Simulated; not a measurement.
# WCl3F: a trial structure relaxed, part 2 of 3

Where does this trial cell of WCl3F go when cell and atoms are let free?

DFT PBE, scalar-relativistic, plane waves, PAW. Earlier steps stand in the parts before.

## (3) Rough relaxation on the coarse mesh

Edit input.yaml of step 2 so:

```diff
@@ -29 +29,9 @@
   eigenvalues: true
+  populations: true
+magnetization:
+  spin_polarized: true
+relax:
+  adjacent_minimum: "off"
+  f_tol: 0.04
+  max_steps: 70
+  cell: { stress_tol: 0.4 }
```

Command:

```bash
dft run input.yaml --threads 1 --pin off --max-ram 2560MiB --backend cpu --events-out ev --progress --plain --runs-dir out
```

Log:

```text
Warning: RAYON_NUM_THREADS=1 ignored (pool sized by the plan → 1); use --threads N
band count auto-derived: 56 (N_el = 84.0; filled up to band 42; 52 by the electrons, moments and atoms)
Engine: dft, x86_64-unknown-linux-gnu
Pseudopotentials: kind: paw
Pseudopotential: W, paw, valence charge 14, recommended cutoff 420 eV (normal), W.paw
Pseudopotential: Cl, paw, valence charge 7, recommended cutoff 420 eV (normal), Cl.paw
Pseudopotential: F, paw, valence charge 7, recommended cutoff 420 eV (normal), F.paw
Functional definition: PBE
  parameter kappa = 0.804
  parameter beta = 0.06672455060314922
  exchange = pbe_x(kappa = kappa, mu = beta*pi^2/3)
  correlation = pbe_c(beta = beta)
Crystal: 10 atoms, lattice volume = 212.200 Å³
Basis set: ecut = 420 eV, 4153 PW (Γ), exchange–correlation on 90×90×72 points (8 copies of the dense FFT grid, shifted against one another)
Bands: 56, of which v1, the nominal top of the filled ones, is band 42 counted from 1 (41 counted from 0)
Symmetry: 16 space group operations
Space group: P4/mbm (ITA 127), of the structure as read, at distance tolerance 6.0e-5 Å
k-points: 18 of 64
Non-local potential: W, projectors of the file, l = 0: 3, l = 1: 2, l = 2: 2, l = 3: 1
Non-local potential: Cl, projectors of the file, l = 0: 2, l = 1: 2, l = 2: 2
Non-local potential: F, projectors of the file, l = 0: 2, l = 1: 2, l = 2: 1
PAW form: soft (Blöchl's): semilocal exchange-correlation on the pseudo side does not see the compensation charge
PAW one-centre angular grid: W, 590 points (default); XC on 64 Gauss nodes
PAW one-centre angular grid: Cl, 110 points (default); XC on 64 Gauss nodes
PAW one-centre angular grid: F, 110 points (default); XC on 64 Gauss nodes
Initial wavefunctions: pseudopotential atomic-orbital guess
Functional: x = pbe(κ = 0.804, μ = 0.2195149727645171), c = pbe(β = 0.06672455060314922)
SCF iter   1: F=—  HF=-28869.539260 eV  |F-HF|=—  |Δ(HF+E_count)|=         —  Δρ=1.84e-1 (↑1.84e-1 ↓1.84e-1)  dr2=4.91e2  dr2_m=0.00e0  M=0.000 μB ∫|m|=0.000 μB  β_m=0.30  ethr=3.10e-3  ⟨swp⟩=8.0  Hψ=4337  notcnv=0
preconditioner: auto → Kerker (q_TF=auto, 2.338 Å⁻¹)  [metal: Δε(μ)=0.001 eV  Ē_g=8.053 eV  σ=0.100 eV  W_gap=0.00  n_scr=46 (ndim 8)  ℏωp=21.0 eV  f_vac=0.000  D(μ)=16.53/eV (n_scr^D=184)]
spin=Collinear: Kerker preconditioning applied to the charge; magnetization (m = ρ↑ − ρ↓) channel mixes plain (no charge-response kernel on spin).
SCF iter   2: F=—  HF=-28864.008693 eV  |F-HF|=—  |Δ(HF+E_count)|=    5.53e0  Δρ=9.73e-2 (↑9.73e-2 ↓9.73e-2)  dr2=8.62e1  dr2_m=0.00e0  M=0.000 μB ∫|m|=0.000 μB  β_m=0.25  ethr=3.10e-3  ⟨swp⟩=4.0  Hψ=3139  notcnv=0  defer=72
SCF iter   3: F=—  HF=-28851.592290 eV  |F-HF|=—  |Δ(HF+E_count)|=    1.24e1  Δρ=6.43e-2 (↑6.43e-2 ↓6.43e-2)  dr2=4.41e1  dr2_m=0.00e0  M=0.000 μB ∫|m|=0.000 μB  β_m=0.63  ethr=3.10e-3  ⟨swp⟩=3.0  Hψ=2035  notcnv=0  defer=72
SCF iter   4: F=—  HF=-28848.138699 eV  |F-HF|=—  |Δ(HF+E_count)|=    3.45e0  Δρ=5.60e-2 (↑5.60e-2 ↓5.60e-2)  dr2=6.11e1  dr2_m=0.00e0  M=0.000 μB ∫|m|=0.000 μB  β_m=0.52  ethr=3.10e-3  ⟨swp⟩=3.1  Hψ=2083  notcnv=0  defer=70
SCF iter   5: F=—  HF=-28847.180435 eV  |F-HF|=—  |Δ(HF+E_count)|=   9.58e-1  Δρ=4.83e-2 (↑4.83e-2 ↓4.83e-2)  dr2=4.17e1  dr2_m=0.00e0  M=0.000 μB ∫|m|=0.000 μB  β_m=0.76  ethr=3.10e-3  ⟨swp⟩=1.2  Hψ=1177  notcnv=0  defer=65
SCF iter   6: F=—  HF=-28837.647259 eV  |F-HF|=—  |Δ(HF+E_count)|=    9.53e0  Δρ=9.13e-2 (↑9.13e-2 ↓8.14e-2)  dr2=1.43e1  dr2_m=1.29e1  M=15.570 μB ∫|m|=15.570 μB  ethr=3.10e-3  ⟨swp⟩=2.0  Hψ=1103  notcnv=0  defer=65
Mixer restart at iter 6: flushing history
SCF iter   7: F=—  HF=-28847.634998 eV  |F-HF|=—  |Δ(HF+E_count)|=         —  Δρ=2.89e-2 (↑2.89e-2 ↓2.53e-2)  dr2=5.69e0  dr2_m=5.06e-1  M=11.993 μB ∫|m|=12.137 μB  β_m=0.76  ethr=3.10e-3  ⟨swp⟩=4.2  Hψ=4708  notcnv=0  defer=155
SCF iter   8: F=—  HF=-28849.632325 eV  |F-HF|=—  |Δ(HF+E_count)|=    2.00e0  Δρ=6.36e-2 (↑4.71e-2 ↓6.36e-2)  dr2=2.22e1  dr2_m=2.74e0  M=6.379 μB ∫|m|=7.121 μB  β_m=0.33  ethr=3.10e-3  ⟨swp⟩=2.9  Hψ=3795  notcnv=0  defer=249  recentre
SCF iter   9: F=—  HF=-28847.799950 eV  |F-HF|=—  |Δ(HF+E_count)|=    1.83e0  Δρ=1.94e-2 (↑1.94e-2 ↓1.73e-2)  dr2=2.76e0  dr2_m=2.01e-1  M=11.496 μB ∫|m|=11.690 μB  β_m=0.36  ethr=3.10e-3  ⟨swp⟩=3.1  Hψ=3709  notcnv=0  defer=264
SCF iter  10: F=—  HF=-28847.926917 eV  |F-HF|=—  |Δ(HF+E_count)|=   1.27e-1  Δρ=9.76e-3 (↑8.37e-3 ↓9.76e-3)  dr2=1.35e-1  dr2_m=1.28e-1  M=9.893 μB ∫|m|=10.276 μB  β_m=0.66  ethr=3.10e-3  ⟨swp⟩=1.9  Hψ=2427  notcnv=0  defer=229
SCF iter  11: F=—  HF=-28848.055770 eV  |F-HF|=—  |Δ(HF+E_count)|=   1.29e-1  Δρ=1.01e-2 (↑1.01e-2 ↓5.46e-3)  dr2=5.52e-1  dr2_m=2.85e-2  M=9.989 μB ∫|m|=10.365 μB  β_m=0.66  ethr=1.61e-4  ⟨swp⟩=2.4  Hψ=3561  notcnv=0  defer=231
SCF iter  12: F=—  HF=-28848.036535 eV  |F-HF|=—  |Δ(HF+E_count)|=   1.92e-2  Δρ=6.07e-3 (↑6.07e-3 ↓1.07e-3)  dr2=1.15e-1  dr2_m=2.16e-2  M=9.624 μB ∫|m|=10.031 μB  β_m=0.83  ethr=1.61e-4  ⟨swp⟩=2.1  Hψ=2993  notcnv=0  defer=227
SCF iter  13: F=—  HF=-28848.038695 eV  |F-HF|=—  |Δ(HF+E_count)|=   2.16e-3  Δρ=3.25e-3 (↑3.25e-3 ↓1.68e-3)  dr2=1.23e-2  dr2_m=9.58e-3  M=9.397 μB ∫|m|=9.809 μB  β_m=0.87  ethr=1.36e-4  ⟨swp⟩=1.3  Hψ=1959  notcnv=0  defer=227
SCF iter  14: F=—  HF=-28848.051187 eV  |F-HF|=—  |Δ(HF+E_count)|=   1.25e-2  Δρ=4.93e-3 (↑3.05e-3 ↓4.93e-3)  dr2=3.43e-2  dr2_m=2.84e-2  M=9.017 μB ∫|m|=9.449 μB  β_m=0.93  ethr=1.46e-5  ⟨swp⟩=2.1  Hψ=2999  notcnv=0  defer=227  recentre
SCF iter  15: F=—  HF=-28848.065443 eV  |F-HF|=—  |Δ(HF+E_count)|=   1.43e-2  Δρ=5.57e-3 (↑5.57e-3 ↓5.40e-3)  dr2=5.18e-3  dr2_m=5.79e-2  M=8.773 μB ∫|m|=9.207 μB  β_m=0.97  ethr=1.46e-5  ⟨swp⟩=2.2  Hψ=2750  notcnv=0  defer=227
SCF iter  16: F=—  HF=-28848.040828 eV  |F-HF|=—  |Δ(HF+E_count)|=   2.46e-2  Δρ=2.84e-3 (↑2.06e-3 ↓2.84e-3)  dr2=5.44e-3  dr2_m=1.14e-2  M=9.273 μB ∫|m|=9.693 μB  β_m=0.98  ethr=6.17e-6  ⟨swp⟩=2.0  Hψ=3064  notcnv=0  defer=227
SCF iter  17: F=—  HF=-28848.032865 eV  |F-HF|=—  |Δ(HF+E_count)|=   7.96e-3  Δρ=1.81e-3 (↑1.81e-3 ↓1.11e-3)  dr2=1.17e-3  dr2_m=4.08e-3  M=9.552 μB ∫|m|=9.963 μB  β_m=0.99  ethr=6.17e-6  ⟨swp⟩=2.0  Hψ=3091  notcnv=0  defer=227
SCF iter  18: F=—  HF=-28848.030004 eV  |F-HF|=—  |Δ(HF+E_count)|=   2.86e-3  Δρ=2.02e-3 (↑2.02e-3 ↓1.26e-3)  dr2=1.43e-3  dr2_m=5.18e-3  M=9.608 μB ∫|m|=10.020 μB  β_m=1.00  ethr=1.39e-6  ⟨swp⟩=2.0  Hψ=2915  notcnv=0  defer=227
SCF iter  19: F=—  HF=-28848.026552 eV  |F-HF|=—  |Δ(HF+E_count)|=   3.45e-3  Δρ=2.50e-3 (↑2.50e-3 ↓1.55e-3)  dr2=2.04e-3  dr2_m=7.90e-3  M=9.657 μB ∫|m|=10.068 μB  β_m=0.12  ethr=1.39e-6  ⟨swp⟩=2.0  Hψ=2844  notcnv=0  defer=227
SCF iter  20: F=—  HF=-28848.029615 eV  |F-HF|=—  |Δ(HF+E_count)|=   3.06e-3  Δρ=2.06e-3 (↑2.06e-3 ↓1.29e-3)  dr2=1.11e-3  dr2_m=5.40e-3  M=9.613 μB ∫|m|=10.023 μB  β_m=0.18  ethr=1.39e-6  ⟨swp⟩=2.0  Hψ=2858  notcnv=0  defer=227
SCF iter  21: F=—  HF=-28848.034668 eV  |F-HF|=—  |Δ(HF+E_count)|=   5.05e-3  Δρ=1.77e-3 (↑1.77e-3 ↓1.12e-3)  dr2=7.68e-4  dr2_m=4.00e-3  M=9.492 μB ∫|m|=9.902 μB  β_m=0.09  ethr=1.33e-6  ⟨swp⟩=2.0  Hψ=2991  notcnv=0  defer=227
SCF iter  22: F=—  HF=-28848.045592 eV  |F-HF|=—  |Δ(HF+E_count)|=   1.09e-2  Δρ=3.67e-3 (↑3.67e-3 ↓2.23e-3)  dr2=4.39e-3  dr2_m=1.67e-2  M=9.185 μB ∫|m|=9.594 μB  β_m=0.02  ethr=9.14e-7  ⟨swp⟩=2.5  Hψ=3164  notcnv=0  defer=227  recentre
SCF iter  23: F=—  HF=-28848.042466 eV  |F-HF|=—  |Δ(HF+E_count)|=   3.13e-3  Δρ=3.24e-3 (↑3.24e-3 ↓1.69e-3)  dr2=5.28e-3  dr2_m=1.13e-2  M=9.278 μB ∫|m|=9.687 μB  β_m=0.08  ethr=9.14e-7  ⟨swp⟩=2.0  Hψ=3244  notcnv=0  defer=223
SCF iter  24: F=—  HF=-28848.065203 eV  |F-HF|=—  |Δ(HF+E_count)|=   2.27e-2  Δρ=6.44e-3 (↑6.44e-3 ↓3.82e-3)  dr2=1.42e-2  dr2_m=5.06e-2  M=8.832 μB ∫|m|=9.246 μB  β_m=0.02  ethr=9.14e-7  ⟨swp⟩=2.7  Hψ=3176  notcnv=0  defer=223  recentre
SCF iter  25: F=—  HF=-28848.034966 eV  |F-HF|=—  |Δ(HF+E_count)|=   3.02e-2  Δρ=1.76e-3 (↑1.76e-3 ↓1.17e-3)  dr2=6.89e-4  dr2_m=4.14e-3  M=9.485 μB ∫|m|=9.895 μB  β_m=0.07  ethr=9.14e-7  ⟨swp⟩=3.0  Hψ=3778  notcnv=0  defer=219
Mixer restart at iter 25: flushing history
SCF iter  26: F=—  HF=-28846.427219 eV  |F-HF|=—  |Δ(HF+E_count)|=         —  Δρ=3.28e-2 (↑1.64e-2 ↓3.28e-2)  dr2=5.09e0  dr2_m=6.94e-1  M=4.437 μB ∫|m|=4.555 μB  β_m=0.07  ethr=8.20e-7  ⟨swp⟩=4.1  Hψ=7215  notcnv=0  defer=194
SCF iter  27: F=—  HF=-28846.347715 eV  |F-HF|=—  |Δ(HF+E_count)|=   7.95e-2  Δρ=2.74e-2 (↑1.67e-2 ↓2.74e-2)  dr2=1.34e0  dr2_m=8.31e-1  M=4.713 μB ∫|m|=4.854 μB  β_m=0.14  ethr=8.20e-7  ⟨swp⟩=3.1  Hψ=4154  notcnv=0  defer=171
SCF iter  28: F=—  HF=-28846.659668 eV  |F-HF|=—  |Δ(HF+E_count)|=   3.12e-1  Δρ=2.45e-2 (↑2.41e-2 ↓2.45e-2)  dr2=5.34e-2  dr2_m=1.13e0  M=5.857 μB ∫|m|=6.120 μB  β_m=0.14  ethr=8.20e-7  ⟨swp⟩=2.9  Hψ=4218  notcnv=0  defer=169
SCF iter  29: F=—  HF=-28846.871649 eV  |F-HF|=—  |Δ(HF+E_count)|=   2.12e-1  Δρ=2.38e-2 (↑2.37e-2 ↓2.38e-2)  dr2=4.16e-2  dr2_m=1.09e0  M=6.130 μB ∫|m|=6.488 μB  β_m=0.16  ethr=8.20e-7  ⟨swp⟩=2.2  Hψ=3634  notcnv=0  defer=168
SCF iter  30: F=—  HF=-28847.604303 eV  |F-HF|=—  |Δ(HF+E_count)|=   7.33e-1  Δρ=1.94e-2 (↑1.94e-2 ↓1.69e-2)  dr2=1.32e-1  dr2_m=6.11e-1  M=6.462 μB ∫|m|=7.347 μB  β_m=0.30  ethr=8.20e-7  ⟨swp⟩=3.4  Hψ=5224  notcnv=0  defer=168
SCF iter  31: F=—  HF=-28848.256491 eV  |F-HF|=—  |Δ(HF+E_count)|=   6.52e-1  Δρ=7.05e-3 (↑7.05e-3 ↓2.75e-3)  dr2=1.59e-1  dr2_m=2.17e-2  M=6.481 μB ∫|m|=8.502 μB  β_m=0.62  ethr=8.20e-7  ⟨swp⟩=3.7  Hψ=6072  notcnv=0  defer=166
SCF iter  32: F=—  HF=-28848.240436 eV  |F-HF|=—  |Δ(HF+E_count)|=   1.61e-2  Δρ=5.46e-3 (↑5.46e-3 ↓4.57e-3)  dr2=3.39e-2  dr2_m=4.11e-2  M=6.166 μB ∫|m|=8.799 μB  β_m=0.81  ethr=8.20e-7  ⟨swp⟩=3.4  Hψ=4477  notcnv=0  defer=202
SCF iter  33: F=—  HF=-28848.250270 eV  |F-HF|=—  |Δ(HF+E_count)|=   9.83e-3  Δρ=4.88e-3 (↑4.71e-3 ↓4.88e-3)  dr2=1.20e-2  dr2_m=4.09e-2  M=5.925 μB ∫|m|=9.007 μB  β_m=0.89  ethr=8.20e-7  ⟨swp⟩=2.0  Hψ=3259  notcnv=0  defer=202
SCF iter  34: F=—  HF=-28848.301952 eV  |F-HF|=—  |Δ(HF+E_count)|=   5.17e-2  Δρ=3.79e-3 (↑3.79e-3 ↓2.31e-3)  dr2=2.41e-2  dr2_m=1.48e-2  M=5.216 μB ∫|m|=9.785 μB  β_m=0.68  ethr=8.20e-7  ⟨swp⟩=3.0  Hψ=4511  notcnv=0  defer=202
SCF iter  35: F=—  HF=-28848.306517 eV  |F-HF|=—  |Δ(HF+E_count)|=   4.57e-3  Δρ=4.53e-3 (↑2.98e-3 ↓4.53e-3)  dr2=8.04e-2  dr2_m=1.62e-2  M=5.002 μB ∫|m|=10.207 μB  β_m=0.87  ethr=8.20e-7  ⟨swp⟩=3.0  Hψ=4469  notcnv=0  defer=203  recentre
SCF iter  36: F=—  HF=-28848.309847 eV  |F-HF|=—  |Δ(HF+E_count)|=   3.33e-3  Δρ=1.73e-3 (↑5.76e-4 ↓1.73e-3)  dr2=1.41e-2  dr2_m=1.74e-3  M=5.056 μB ∫|m|=9.714 μB  β_m=0.82  ethr=8.20e-7  ⟨swp⟩=3.2  Hψ=4485  notcnv=0  defer=192
SCF iter  37: F=—  HF=-28848.310385 eV  |F-HF|=—  |Δ(HF+E_count)|=   5.38e-4  Δρ=1.29e-3 (↑5.23e-4 ↓1.29e-3)  dr2=3.67e-3  dr2_m=1.40e-3  M=5.060 μB ∫|m|=9.772 μB  β_m=0.91  ethr=8.20e-7  ⟨swp⟩=2.1  Hψ=3186  notcnv=0  defer=188
SCF iter  38: F=—  HF=-28848.311261 eV  |F-HF|=—  |Δ(HF+E_count)|=   8.76e-4  Δρ=1.17e-3 (↑5.70e-4 ↓1.17e-3)  dr2=4.47e-3  dr2_m=9.12e-4  M=5.012 μB ∫|m|=9.961 μB  β_m=0.77  ethr=8.20e-7  ⟨swp⟩=2.1  Hψ=3022  notcnv=0  defer=188
SCF iter  39: F=—  HF=-28848.311293 eV  |F-HF|=—  |Δ(HF+E_count)|=   3.14e-5  Δρ=8.73e-4 (↑4.29e-4 ↓8.73e-4)  dr2=1.90e-3  dr2_m=6.20e-4  M=5.013 μB ∫|m|=9.942 μB  β_m=0.88  ethr=8.20e-7  ⟨swp⟩=1.3  Hψ=1898  notcnv=0  defer=188
SCF iter  40: F=—  HF=-28848.311568 eV  |F-HF|=—  |Δ(HF+E_count)|=   2.75e-4  Δρ=2.09e-4 (↑1.07e-4 ↓2.09e-4)  dr2=1.29e-4  dr2_m=3.42e-5  M=5.021 μB ∫|m|=9.901 μB  β_m=0.72  ethr=8.20e-7  ⟨swp⟩=2.2  Hψ=2876  notcnv=0  defer=188
SCF iter  41: F=—  HF=-28848.311585 eV  |F-HF|=—  |Δ(HF+E_count)|=   1.73e-5  Δρ=1.46e-5 (↑8.52e-6 ↓1.46e-5)  dr2=1.15e-6  dr2_m=1.33e-7  M=5.023 μB ∫|m|=9.888 μB  β_m=0.86  ethr=1.54e-7  ⟨swp⟩=1.6  Hψ=2218  notcnv=0  defer=188
SCF iter  42: F=—  HF=-28848.311559 eV  |F-HF|=—  |Δ(HF+E_count)|=   2.62e-5  Δρ=5.20e-6 (↑2.52e-6 ↓5.20e-6)  dr2=8.92e-8  dr2_m=1.72e-8  M=5.023 μB ∫|m|=9.888 μB  β_m=0.93  ethr=1.19e-10  ⟨swp⟩=9.2  Hψ=9346  notcnv=0
iter 43 did not close the SCF: its close was put off until two iterations running show no level that it waits for move by more than its bar (scf_convergence_deferred on its scf_iter line)
SCF iter  43: F=-28848.311559 eV  HF=-28848.311559 eV  |F-HF|=2.53e-9  |Δ(HF+E_count)|=   2.09e-8  Δρ=7.83e-7 (↑7.83e-7 ↓3.56e-7)  dr2=4.08e-9  dr2_m=2.30e-10  M=5.023 μB ∫|m|=9.887 μB  β_m=0.95  ethr=1.06e-10  ⟨swp⟩=1.6  Hψ=5510  notcnv=0
SCF iter  44: F=-28848.311559 eV  HF=-28848.311559 eV  |F-HF|=2.18e-9  |Δ(HF+E_count)|=  1.38e-10  Δρ=6.90e-7 (↑6.90e-7 ↓3.87e-7)  dr2=2.56e-9  dr2_m=1.08e-10  M=5.023 μB ∫|m|=9.887 μB  ethr=4.86e-12  ⟨swp⟩=1.1  Hψ=4899  notcnv=0
SCF 1 converged in 44 iterations: F = -28848.311559 eV  dr2 = 2.56e-9
relax step   1: F+E_penalty+E_count = -28848.31155925 eV  Δ(F+E_penalty+E_count) = +0.000e0 eV  max|allowed force component| = 1.491e0 eV/Å  Δτ_max = 0.0000 Å  P = -4.749 GPa  Ω = 212.200 Å³  (44 SCF iters, dr2 threshold 1.00e-7 eV, accepted)
[... 21 lines left out ...]
relax step   2: F+E_penalty+E_count = -28850.58645713 eV  Δ(F+E_penalty+E_count) = -2.275e0 eV  max|allowed force component| = 1.533e0 eV/Å  Δτ_max = 0.1969 Å  P = -4.444 GPa  Ω = 203.510 Å³  energy of the carried Pulay correction = +6.902e-3 eV  (11 SCF iters, dr2 threshold 1.00e-6 eV, accepted)
[... 59 lines left out ...]
relax step   5: F+E_penalty+E_count = -28856.30795358 eV  Δ(F+E_penalty+E_count) = -1.454e0 eV  max|allowed force component| = 2.955e-1 eV/Å  Δτ_max = 0.0245 Å  P = +5.217 GPa  Ω = 193.878 Å³  energy of the carried Pulay correction = +1.490e-2 eV  (10 SCF iters, dr2 threshold 1.00e-6 eV, accepted)
[... 81 lines left out ...]
relax step  10: F+E_penalty+E_count = -28857.69837592 eV  Δ(F+E_penalty+E_count) = -1.216e-1 eV  max|allowed force component| = 4.378e-2 eV/Å  Δτ_max = 0.0378 Å  P = +0.309 GPa  Ω = 246.059 Å³  energy of the carried Pulay correction = -1.998e-2 eV  (9 SCF iters, dr2 threshold 1.00e-6 eV, accepted)
[... 25 lines left out ...]
relax step  12: F+E_penalty+E_count = -28857.75784377 eV  Δ(F+E_penalty+E_count) = -6.473e-2 eV  max|allowed force component| = 2.752e-2 eV/Å  Δτ_max = 0.0000 Å  P = +0.001 GPa  Ω = 259.238 Å³  stress off target by 1.28e-1 GPa  SCF on the basis re-selected at this cell (its energy is not comparable with the rows above)  (6 SCF iters)
[... 1 line left out ...]
SCF converged after 6 iterations
Magnetization: 7.0000 μB (45.5000 up, 38.5000 down)
Absolute magnetization: 7.2633 μB (∫|ρ↑−ρ↓|, with the PAW one-centre terms)
Spin contamination: 0.0609 ħ² per cell (⟨S²⟩ above its minimum at these occupations)
Per-site moments (μB) at R_I (Å): [(2.085805496038408, 1.014482660081539), (2.0858054960384083, 1.0144826600815393), (0.000498807017954475, 1.0144826600815393), (0.0004988070179544134, 1.01448266008154), (0.0004988070179544461, 1.014482660081539), (0.0004988070179543221, 1.0144826600815395), (0.020869417153167397, 0.8057953662780524), (0.02086941715316726, 0.8057953662780524), (-0.0018245545076024513, 0.8057953662780524), (-0.0018245545076024368, 0.8057953662780524)]
Free energy (F): -28857.757844 eV
Harris-Foulkes:  -28857.757844 eV  (|F-HF|=5.57e-10)
Internal energy: -28857.757627 eV  (E = F + TS)
E sigma→0 (E₀):  -28857.757735 eV
Entropy (-TS):   -0.000217 eV (-0.022 meV/atom)
Fermi energy:    3.608875 eV
--- Per-component energies (eV) ---
  E_band       = -907.130218
  E_kinetic    = 2265.275573
  E_local      = -6257.442046  (includes V_loc(G=0)·N_el)
  E_nonlocal   = 325.828686
  E_hartree    = 2260.778812
  E_xc         = -1325.142961
  E_vxc        = -1399.567269  (∫ρ·V_xc dr)
  E_paw        = -21480.877605  (= ΣΔE_a)
  E_vpaw       = -362.787511  (= ΣTr[D̂ρ^β])
  E_aug_tail   = 0.004439  (compensation charges beyond the density's cutoff)
  E_ewald      = -4646.182523
  E_smearing   = -0.000217  (= −TS)
  E_closure    = -0.000000  (closes the sum)
  Σ components = -28857.757844   (vs F -28857.757844, Δ=0.00e0)
--- Forces (eV/Å), atoms counted from 1 ---
  atom   1  W     -0.00000000    -0.00000000     0.00000000
  atom   2  W      0.00000000     0.00000000     0.00000000
  atom   3  Cl    -0.02751674    -0.02751674    -0.00000000
  atom   4  Cl     0.02751674    -0.02751674     0.00000000
  atom   5  Cl    -0.02751674     0.02751674    -0.00000000
  atom   6  Cl     0.02751674     0.02751674     0.00000000
  atom   7  Cl    -0.00000000     0.00000000     0.00000000
  atom   8  Cl     0.00000000     0.00000000     0.00000000
  atom   9  F      0.00000000    -0.00000000     0.00000000
  atom  10  F     -0.00000000    -0.00000000     0.00000000
  max |Σ_I F_I| component: 6.94e-18 eV/Å
--- Stress (GPa, compression-positive) ---
        0.064894      -0.000000       0.000000
        0.000000       0.064894      -0.000000
        0.000000      -0.000000      -0.127527
  P = ⅓ Tr σ = 0.0008 GPa (0.008 kbar)
--- Band table (eV; the first three rows and the last of 36) ---
[... 4 lines left out ...]
--- Relaxed structure (10 steps of the walk, 10 accepted, 2 SCFs on fresh bases) ---
  F+E_penalty+E_count = -28857.75784377 eV   max|allowed force component| = 2.752e-2 eV/Å   (the final SCF, on the basis selected at the relaxed cell)
  cell:  # Å, volume = 259.2384 Å³
    - [8.145809068409351, -9.138832812618082e-33, 4.177960074132885e-33]
    - [-6.992858495951207e-33, 8.14580906840935, 1.582656058541822e-33]
    - [2.089299927698378e-33, 1.1440221723720281e-33, 3.906886624378436]
  atoms:
    - { symbol: W, position: [4.1762326427102727e-19, 0.49999999999999994, 0.49999999999999994] }
    - { symbol: W, position: [0.49999999999999994, 4.698261723049073e-19, 0.49999999999999994] }
    - { symbol: Cl, position: [0.6297011091000645, 0.1297011091000645, -3.7155014346637136e-34] }
    - { symbol: Cl, position: [0.8702988908999352, 0.6297011091000646, -5.104966825905875e-34] }
    - { symbol: Cl, position: [0.1297011091000645, 0.3702988908999355, -4.682145912633508e-34] }
    - { symbol: Cl, position: [0.3702988908999355, 0.8702988908999352, -3.0765772908495597e-34] }
    - { symbol: Cl, position: [4.1762326427102366e-19, 4.698261723049037e-19, 0.49999999999999994] }
    - { symbol: Cl, position: [0.49999999999999994, 0.49999999999999994, 0.49999999999999994] }
    - { symbol: F, position: [4.1762326427102784e-19, 4.698261723049043e-19, 6.715903023039112e-34] }
    - { symbol: F, position: [0.49999999999999994, 0.49999999999999994, 6.714141292061391e-34] }
--- Löwdin populations: 10 sites ---
  site symbol       q [e]    m [muB]
     0      W     13.1047     3.4497
     1      W     13.1047     3.4497
     2     Cl      7.1630    -0.0141
     3     Cl      7.1630    -0.0141
     4     Cl      7.1630    -0.0141
     5     Cl      7.1630    -0.0141
     6     Cl      6.9772     0.0275
     7     Cl      6.9772     0.0275
     8      F      7.3861    -0.0022
     9      F      7.3861    -0.0022
  spilling = 0.004903 (of n_electrons = 84.000000)
```

It took 12 min on 1 thread of Intel Xeon Platinum 8259CL at 2.50GHz (Skylake/Cascade Lake), shared host; peak memory 0.78 GiB.

The steps of the relaxation:

```
step  energy from step 1 (eV/cell)  largest force component (eV/Å)  pressure (GPa)  volume (Å³)
   1                        0.0000                          1.4907           -4.75       212.20
   2                       -2.2749                          1.5330           -4.44       203.51
   3                       -4.8446                          0.8835           -2.65       196.67
   4                       -6.5420                          0.0287            1.61       191.99
   5                       -7.9964                          0.2955            5.22       193.88
   6                       -8.7571                          0.0054            2.69       208.66
   7                       -8.9423                          0.2006           -0.43       229.52
   8                       -8.9807                          0.0331           -0.21       228.59
   9                       -9.2652                          0.0330            1.27       228.59
  10                       -9.3868                          0.0438            0.31       246.06
  11                       -9.3815                          0.0273           -0.23       259.24
  12                       -9.4463                          0.0275            0.00       259.24
```

Step 1 is the start. Steps 9, 12 each repeat the geometry before them on a plane-wave basis chosen anew, so the energy can jump there without any move. The walk judges its steps with a correction for the finite basis (Pulay term) that this column leaves out, so accepted steps can climb here and lower ones be refused.

|  | before | after | change |
| --- | --- | --- | --- |
| a (Å) | 6.646 | 8.146 | +22.6 % |
| b (Å) | 6.646 | 8.146 | +22.6 % |
| c (Å) | 4.804 | 3.907 | -18.7 % |
| volume (Å³/atom) | 21.22 | 25.92 | +22.2 % |
| shortest distance (Å) | 2.402 | 1.953 | -18.7 % |
| space group (0.01 Å) | P4/mbm | P4/mbm | same |

The end holds layers, chains or molecules that no bond joins, and this functional has no dispersion term, so the space between them comes out too large.

The run keeps the 16 symmetry operations of the start, so it could not have lowered the symmetry.

Site by site:

```csv
atom,moment in the atom's sphere (μB),Löwdin electrons
W1,2.09,13.10
W2,2.09,13.10
Cl3,0.00,7.16
Cl4,0.00,7.16
Cl5,0.00,7.16
Cl6,0.00,7.16
Cl7,0.02,6.98
Cl8,0.02,6.98
F9,0.00,7.39
F10,0.00,7.39
```

The Löwdin counts miss 0.41 of the 84 electrons, which the atomic orbitals do not span, so they are no charges.

[end of part 2 of 3]
